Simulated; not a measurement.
# BH3Br (doublet): B3LYP, r2SCANh, CAM-B3LYP over a scan of the distance B1–H4 along a hydrogen transfer, cc-pVDZ, part 2 of 3

Gaussian basis; cc-pVDZ, all electrons in the functionals. Earlier steps stand in the parts before.

## Step 11: r2SCANh, 1.110 Å

in.yaml reads:

```yaml
crystal:
  periodic: [false, false, false]
  atoms:
    - {symbol: B, position_ang: [-2.627938, 0.000000, 0.000000]}
    - {symbol: H, position_ang: [-3.224671, 1.033571, 0.000000]}
    - {symbol: H, position_ang: [-3.224671, -1.033571, 0.000000]}
    - {symbol: H, position_ang: [-1.517938, 0.000000, 0.000000]}
    - {symbol: Br, position_ang: [0.456062, 0.000000, 0.000000]}
basis:
  gaussian: {orbitals: cc-pVDZ}
magnetization: {spin_polarized: true, initial_magnetization: 1}
hamiltonian: {xc: {name: r2SCANh}}
```

Started as:

```sh
$ dft run in.yaml --threads 1 --pin off --events-out ev --progress --plain --max-ram 2393MiB
```

The log of the run, cut to the lines that bear on the results:

```text
Functional definition: r2SCANh
  name "r2SCANh"
  cite "Bursch, Neugebauer, Ehlert & Grimme, J. Chem. Phys. 156, 134105 (2022) doi:10.1063/5.0086040"
  cite "Furness, Kaplan, Ning, Perdew & Sun, J. Phys. Chem. Lett. 11, 8208 (2020) doi:10.1021/acs.jpclett.0c02405"
  cite "Furness, Kaplan, Ning, Perdew & Sun, J. Phys. Chem. Lett. 11, 9248 (2020) doi:10.1021/acs.jpclett.0c03077"
  parent r2scan
[...]
574 factors; integrals over basis functions are off by at most 1.3e-3 eV
[...]
mean field -70766.97125862 eV, -2600.6382261782 hartree, gradient 1.9e-5 eV, S^2 0.753690; 3 other end points of the search recorded, 0 dependent functions left out
reference -70766.97126664 eV, -2600.6382264730 hartree; 22, 21 occupied and 34, 35 virtual orbitals, 574 factors
Total energy: -70766.97126664 eV, -2600.6382264730 hartree
```

It took 4.4 s on 1 thread of Arm Neoverse V2, shared host.

From the report: ⟨S²⟩ of the determinant 0.754 (pure doublet: 0.75).

## Step 12: r2SCANh, 1.194 Å

in.yaml reads:

```yaml
crystal:
  periodic: [false, false, false]
  atoms:
    - {symbol: B, position_ang: [-2.628835, 0.000000, 0.000000]}
    - {symbol: H, position_ang: [-3.225569, 1.033571, 0.000000]}
    - {symbol: H, position_ang: [-3.225569, -1.033571, 0.000000]}
    - {symbol: H, position_ang: [-1.435370, 0.000000, 0.000000]}
    - {symbol: Br, position_ang: [0.455165, 0.000000, 0.000000]}
basis:
  gaussian: {orbitals: cc-pVDZ}
magnetization: {spin_polarized: true, initial_magnetization: 1}
hamiltonian: {xc: {name: r2SCANh}}
```

Same command.

The log of the run, cut to the lines that bear on the results:

```text
Functional definition: r2SCANh
  name "r2SCANh"
  cite "Bursch, Neugebauer, Ehlert & Grimme, J. Chem. Phys. 156, 134105 (2022) doi:10.1063/5.0086040"
  cite "Furness, Kaplan, Ning, Perdew & Sun, J. Phys. Chem. Lett. 11, 8208 (2020) doi:10.1021/acs.jpclett.0c02405"
  cite "Furness, Kaplan, Ning, Perdew & Sun, J. Phys. Chem. Lett. 11, 9248 (2020) doi:10.1021/acs.jpclett.0c03077"
  parent r2scan
[...]
575 factors; integrals over basis functions are off by at most 1.7e-3 eV
[...]
mean field -70767.14311106 eV, -2600.6445416390 hartree, gradient 2.4e-5 eV, S^2 0.754389; 1 other end points of the search recorded, 0 dependent functions left out
reference -70767.14311909 eV, -2600.6445419340 hartree; 22, 21 occupied and 34, 35 virtual orbitals, 575 factors
Total energy: -70767.14311909 eV, -2600.6445419340 hartree
```

Run time: 4.1 s. Hardware: 1 thread of Arm Neoverse V2, shared host.

From the report: ⟨S²⟩ of the determinant 0.754 (pure doublet: 0.75).

## Step 13: r2SCANh, 1.245 Å

in.yaml reads:

```yaml
crystal:
  periodic: [false, false, false]
  atoms:
    - {symbol: B, position_ang: [-2.629390, 0.000000, 0.000000]}
    - {symbol: H, position_ang: [-3.226123, 1.033571, 0.000000]}
    - {symbol: H, position_ang: [-3.226123, -1.033571, 0.000000]}
    - {symbol: H, position_ang: [-1.384390, 0.000000, 0.000000]}
    - {symbol: Br, position_ang: [0.454610, 0.000000, 0.000000]}
basis:
  gaussian: {orbitals: cc-pVDZ}
magnetization: {spin_polarized: true, initial_magnetization: 1}
hamiltonian: {xc: {name: r2SCANh}}
```

Launched as before.

The log of the run, cut to the lines that bear on the results:

```text
Functional definition: r2SCANh
  name "r2SCANh"
  cite "Bursch, Neugebauer, Ehlert & Grimme, J. Chem. Phys. 156, 134105 (2022) doi:10.1063/5.0086040"
  cite "Furness, Kaplan, Ning, Perdew & Sun, J. Phys. Chem. Lett. 11, 8208 (2020) doi:10.1021/acs.jpclett.0c02405"
  cite "Furness, Kaplan, Ning, Perdew & Sun, J. Phys. Chem. Lett. 11, 9248 (2020) doi:10.1021/acs.jpclett.0c03077"
  parent r2scan
[...]
576 factors; integrals over basis functions are off by at most 1.8e-3 eV
[...]
mean field -70767.16777097 eV, -2600.6454478741 hartree, gradient 2.6e-5 eV, S^2 0.754936; 1 other end points of the search recorded, 0 dependent functions left out
reference -70767.16777900 eV, -2600.6454481692 hartree; 22, 21 occupied and 34, 35 virtual orbitals, 576 factors
Total energy: -70767.16777900 eV, -2600.6454481692 hartree
```

Run time: 4.2 s. Hardware: 1 thread of Arm Neoverse V2, shared host.

From the report: ⟨S²⟩ of the determinant 0.755 (pure doublet: 0.75).

From 1.194 Å: -0.6 kcal/mol.

## Step 14: r2SCANh, 1.296 Å

in.yaml reads:

```yaml
crystal:
  periodic: [false, false, false]
  atoms:
    - {symbol: B, position_ang: [-2.629938, 0.000000, 0.000000]}
    - {symbol: H, position_ang: [-3.226671, 1.033571, 0.000000]}
    - {symbol: H, position_ang: [-3.226671, -1.033571, 0.000000]}
    - {symbol: H, position_ang: [-1.333938, 0.000000, 0.000000]}
    - {symbol: Br, position_ang: [0.454062, 0.000000, 0.000000]}
basis:
  gaussian: {orbitals: cc-pVDZ}
magnetization: {spin_polarized: true, initial_magnetization: 1}
hamiltonian: {xc: {name: r2SCANh}}
```

Same command.

The log of the run, cut to the lines that bear on the results:

```text
Functional definition: r2SCANh
  name "r2SCANh"
  cite "Bursch, Neugebauer, Ehlert & Grimme, J. Chem. Phys. 156, 134105 (2022) doi:10.1063/5.0086040"
  cite "Furness, Kaplan, Ning, Perdew & Sun, J. Phys. Chem. Lett. 11, 8208 (2020) doi:10.1021/acs.jpclett.0c02405"
  cite "Furness, Kaplan, Ning, Perdew & Sun, J. Phys. Chem. Lett. 11, 9248 (2020) doi:10.1021/acs.jpclett.0c03077"
  parent r2scan
[...]
576 factors; integrals over basis functions are off by at most 1.9e-3 eV
[...]
mean field -70767.15168592 eV, -2600.6448567593 hartree, gradient 2.6e-5 eV, S^2 0.755534; 0 other end points of the search recorded, 0 dependent functions left out
reference -70767.15169396 eV, -2600.6448570547 hartree; 22, 21 occupied and 34, 35 virtual orbitals, 576 factors
Total energy: -70767.15169396 eV, -2600.6448570547 hartree
```

Wall time 3.7 s (1 thread of Arm Neoverse V2, shared host).

From the report: ⟨S²⟩ of the determinant 0.756 (pure doublet: 0.75).

From 1.194 Å: -0.2 kcal/mol.

## Step 15: r2SCANh, 1.348 Å

in.yaml reads:

```yaml
crystal:
  periodic: [false, false, false]
  atoms:
    - {symbol: B, position_ang: [-2.630497, 0.000000, 0.000000]}
    - {symbol: H, position_ang: [-3.227230, 1.033571, 0.000000]}
    - {symbol: H, position_ang: [-3.227230, -1.033571, 0.000000]}
    - {symbol: H, position_ang: [-1.282497, 0.000000, 0.000000]}
    - {symbol: Br, position_ang: [0.453503, 0.000000, 0.000000]}
basis:
  gaussian: {orbitals: cc-pVDZ}
magnetization: {spin_polarized: true, initial_magnetization: 1}
hamiltonian: {xc: {name: r2SCANh}}
```

Same command.

The log of the run, cut to the lines that bear on the results:

```text
Functional definition: r2SCANh
  name "r2SCANh"
  cite "Bursch, Neugebauer, Ehlert & Grimme, J. Chem. Phys. 156, 134105 (2022) doi:10.1063/5.0086040"
  cite "Furness, Kaplan, Ning, Perdew & Sun, J. Phys. Chem. Lett. 11, 8208 (2020) doi:10.1021/acs.jpclett.0c02405"
  cite "Furness, Kaplan, Ning, Perdew & Sun, J. Phys. Chem. Lett. 11, 9248 (2020) doi:10.1021/acs.jpclett.0c03077"
  parent r2scan
[...]
576 factors; integrals over basis functions are off by at most 1.9e-3 eV
[...]
mean field -70767.10790703 eV, -2600.6432479148 hartree, gradient 2.4e-5 eV, S^2 0.756147; 0 other end points of the search recorded, 0 dependent functions left out
reference -70767.10791508 eV, -2600.6432482107 hartree; 22, 21 occupied and 34, 35 virtual orbitals, 576 factors
Total energy: -70767.10791508 eV, -2600.6432482107 hartree
```

Wall time 3.6 s (1 thread of Arm Neoverse V2, shared host).

From the report: ⟨S²⟩ of the determinant 0.756 (pure doublet: 0.75).

From 1.194 Å: +0.8 kcal/mol.

## Step 16: r2SCANh, 1.399 Å

in.yaml reads:

```yaml
crystal:
  periodic: [false, false, false]
  atoms:
    - {symbol: B, position_ang: [-2.631046, 0.000000, 0.000000]}
    - {symbol: H, position_ang: [-3.227779, 1.033571, 0.000000]}
    - {symbol: H, position_ang: [-3.227779, -1.033571, 0.000000]}
    - {symbol: H, position_ang: [-1.232046, 0.000000, 0.000000]}
    - {symbol: Br, position_ang: [0.452954, 0.000000, 0.000000]}
basis:
  gaussian: {orbitals: cc-pVDZ}
magnetization: {spin_polarized: true, initial_magnetization: 1}
hamiltonian: {xc: {name: r2SCANh}}
```

Same command.

The log of the run, cut to the lines that bear on the results:

```text
Functional definition: r2SCANh
  name "r2SCANh"
  cite "Bursch, Neugebauer, Ehlert & Grimme, J. Chem. Phys. 156, 134105 (2022) doi:10.1063/5.0086040"
  cite "Furness, Kaplan, Ning, Perdew & Sun, J. Phys. Chem. Lett. 11, 8208 (2020) doi:10.1021/acs.jpclett.0c02405"
  cite "Furness, Kaplan, Ning, Perdew & Sun, J. Phys. Chem. Lett. 11, 9248 (2020) doi:10.1021/acs.jpclett.0c03077"
  parent r2scan
[...]
576 factors; integrals over basis functions are off by at most 1.8e-3 eV
[...]
mean field -70767.04926629 eV, -2600.6410929072 hartree, gradient 2.1e-5 eV, S^2 0.756672; 0 other end points of the search recorded, 0 dependent functions left out
reference -70767.04927435 eV, -2600.6410932035 hartree; 22, 21 occupied and 34, 35 virtual orbitals, 576 factors
Total energy: -70767.04927435 eV, -2600.6410932035 hartree
```

Run time: 3.4 s. Hardware: 1 thread of Arm Neoverse V2, shared host.

From the report: ⟨S²⟩ of the determinant 0.757 (pure doublet: 0.75).

From 1.194 Å: +2.2 kcal/mol.

## Step 17: r2SCANh, 1.451 Å

in.yaml reads:

```yaml
crystal:
  periodic: [false, false, false]
  atoms:
    - {symbol: B, position_ang: [-2.631605, 0.000000, 0.000000]}
    - {symbol: H, position_ang: [-3.228338, 1.033571, 0.000000]}
    - {symbol: H, position_ang: [-3.228338, -1.033571, 0.000000]}
    - {symbol: H, position_ang: [-1.180605, 0.000000, 0.000000]}
    - {symbol: Br, position_ang: [0.452395, 0.000000, 0.000000]}
basis:
  gaussian: {orbitals: cc-pVDZ}
magnetization: {spin_polarized: true, initial_magnetization: 1}
hamiltonian: {xc: {name: r2SCANh}}
```

Launched as before.

The log of the run, cut to the lines that bear on the results:

```text
Functional definition: r2SCANh
  name "r2SCANh"
  cite "Bursch, Neugebauer, Ehlert & Grimme, J. Chem. Phys. 156, 134105 (2022) doi:10.1063/5.0086040"
  cite "Furness, Kaplan, Ning, Perdew & Sun, J. Phys. Chem. Lett. 11, 8208 (2020) doi:10.1021/acs.jpclett.0c02405"
  cite "Furness, Kaplan, Ning, Perdew & Sun, J. Phys. Chem. Lett. 11, 9248 (2020) doi:10.1021/acs.jpclett.0c03077"
  parent r2scan
[...]
576 factors; integrals over basis functions are off by at most 1.6e-3 eV
[...]
mean field -70766.98176998 eV, -2600.6386124637 hartree, gradient 1.9e-5 eV, S^2 0.757030; 0 other end points of the search recorded, 0 dependent functions left out
reference -70766.98177806 eV, -2600.6386127607 hartree; 22, 21 occupied and 34, 35 virtual orbitals, 576 factors
Total energy: -70766.98177806 eV, -2600.6386127607 hartree
```

Run time: 3.7 s. Hardware: 1 thread of Arm Neoverse V2, shared host.

From the report: ⟨S²⟩ of the determinant 0.757 (pure doublet: 0.75).

From 1.194 Å: +3.7 kcal/mol.

## Step 18: r2SCANh, 1.502 Å

in.yaml reads:

```yaml
crystal:
  periodic: [false, false, false]
  atoms:
    - {symbol: B, position_ang: [-2.632153, 0.000000, 0.000000]}
    - {symbol: H, position_ang: [-3.228886, 1.033571, 0.000000]}
    - {symbol: H, position_ang: [-3.228886, -1.033571, 0.000000]}
    - {symbol: H, position_ang: [-1.130153, 0.000000, 0.000000]}
    - {symbol: Br, position_ang: [0.451847, 0.000000, 0.000000]}
basis:
  gaussian: {orbitals: cc-pVDZ}
magnetization: {spin_polarized: true, initial_magnetization: 1}
hamiltonian: {xc: {name: r2SCANh}}
```

Same command.

The log of the run, cut to the lines that bear on the results:

```text
Functional definition: r2SCANh
  name "r2SCANh"
  cite "Bursch, Neugebauer, Ehlert & Grimme, J. Chem. Phys. 156, 134105 (2022) doi:10.1063/5.0086040"
  cite "Furness, Kaplan, Ning, Perdew & Sun, J. Phys. Chem. Lett. 11, 8208 (2020) doi:10.1021/acs.jpclett.0c02405"
  cite "Furness, Kaplan, Ning, Perdew & Sun, J. Phys. Chem. Lett. 11, 9248 (2020) doi:10.1021/acs.jpclett.0c03077"
  parent r2scan
[...]
576 factors; integrals over basis functions are off by at most 1.4e-3 eV
[...]
mean field -70766.91214157 eV, -2600.6360536669 hartree, gradient 2.7e-5 eV, S^2 0.757117; 0 other end points of the search recorded, 0 dependent functions left out
reference -70766.91214967 eV, -2600.6360539646 hartree; 22, 21 occupied and 34, 35 virtual orbitals, 576 factors
Total energy: -70766.91214967 eV, -2600.6360539646 hartree
```

Wall time 3.4 s (1 thread of Arm Neoverse V2, shared host).

From the report: ⟨S²⟩ of the determinant 0.757 (pure doublet: 0.75).

From 1.194 Å: +5.3 kcal/mol.

## Step 19: r2SCANh, 1.554 Å

in.yaml reads:

```yaml
crystal:
  periodic: [false, false, false]
  atoms:
    - {symbol: B, position_ang: [-2.632712, 0.000000, 0.000000]}
    - {symbol: H, position_ang: [-3.229445, 1.033571, 0.000000]}
    - {symbol: H, position_ang: [-3.229445, -1.033571, 0.000000]}
    - {symbol: H, position_ang: [-1.078712, 0.000000, 0.000000]}
    - {symbol: Br, position_ang: [0.451288, 0.000000, 0.000000]}
basis:
  gaussian: {orbitals: cc-pVDZ}
magnetization: {spin_polarized: true, initial_magnetization: 1}
hamiltonian: {xc: {name: r2SCANh}}
```

The command is unchanged.

The log of the run, cut to the lines that bear on the results:

```text
Functional definition: r2SCANh
  name "r2SCANh"
  cite "Bursch, Neugebauer, Ehlert & Grimme, J. Chem. Phys. 156, 134105 (2022) doi:10.1063/5.0086040"
  cite "Furness, Kaplan, Ning, Perdew & Sun, J. Phys. Chem. Lett. 11, 8208 (2020) doi:10.1021/acs.jpclett.0c02405"
  cite "Furness, Kaplan, Ning, Perdew & Sun, J. Phys. Chem. Lett. 11, 9248 (2020) doi:10.1021/acs.jpclett.0c03077"
  parent r2scan
[...]
576 factors; integrals over basis functions are off by at most 1.3e-3 eV
[...]
mean field -70766.83674021 eV, -2600.6332827181 hartree, gradient 2.9e-5 eV, S^2 0.756888; 0 other end points of the search recorded, 0 dependent functions left out
reference -70766.83674833 eV, -2600.6332830164 hartree; 22, 21 occupied and 34, 35 virtual orbitals, 576 factors
Total energy: -70766.83674833 eV, -2600.6332830164 hartree
```

Wall time 3.5 s (1 thread of Arm Neoverse V2, shared host).

From the report: ⟨S²⟩ of the determinant 0.757 (pure doublet: 0.75).

From 1.194 Å: +7.1 kcal/mol.

## Step 20: CAM-B3LYP, 1.110 Å

in.yaml reads:

```yaml
crystal:
  periodic: [false, false, false]
  atoms:
    - {symbol: B, position_ang: [-2.627938, 0.000000, 0.000000]}
    - {symbol: H, position_ang: [-3.224671, 1.033571, 0.000000]}
    - {symbol: H, position_ang: [-3.224671, -1.033571, 0.000000]}
    - {symbol: H, position_ang: [-1.517938, 0.000000, 0.000000]}
    - {symbol: Br, position_ang: [0.456062, 0.000000, 0.000000]}
basis:
  gaussian: {orbitals: cc-pVDZ}
magnetization: {spin_polarized: true, initial_magnetization: 1}
hamiltonian: {xc: {name: CAM-B3LYP}}
```

Same command.

The log of the run, cut to the lines that bear on the results:

```text
Functional definition: CAM-B3LYP
  name "CAM-B3LYP"
  cite "Yanai, Tew & Handy, Chem. Phys. Lett. 393, 51 (2004) doi:10.1016/j.cplett.2004.06.011"
  cite "Iikura, Tsuneda, Yanai & Hirao, J. Chem. Phys. 115, 3540 (2001) doi:10.1063/1.1383587"
  cite "Becke, Phys. Rev. A 38, 3098 (1988) doi:10.1103/PhysRevA.38.3098"
  cite "Lee, Yang & Parr, Phys. Rev. B 37, 785 (1988) doi:10.1103/PhysRevB.37.785"
[...]
574 factors; integrals over basis functions are off by at most 1.3e-3 eV
167 factors; integrals over basis functions are off by at most 1.4e-5 eV
[...]
mean field -70770.85466811 eV, -2600.7809388448 hartree, gradient 3.7e-5 eV, S^2 0.752839; 2 other end points of the search recorded, 0 dependent functions left out
reference -70770.85476758 eV, -2600.7809425004 hartree; 22, 21 occupied and 34, 35 virtual orbitals, 574 factors
Total energy: -70770.85476758 eV, -2600.7809425004 hartree
```

Wall time 2.5 s (1 thread of Arm Neoverse V2, shared host).

From the report: ⟨S²⟩ of the determinant 0.753 (pure doublet: 0.75).

(Part 2 of 3 ends here.)
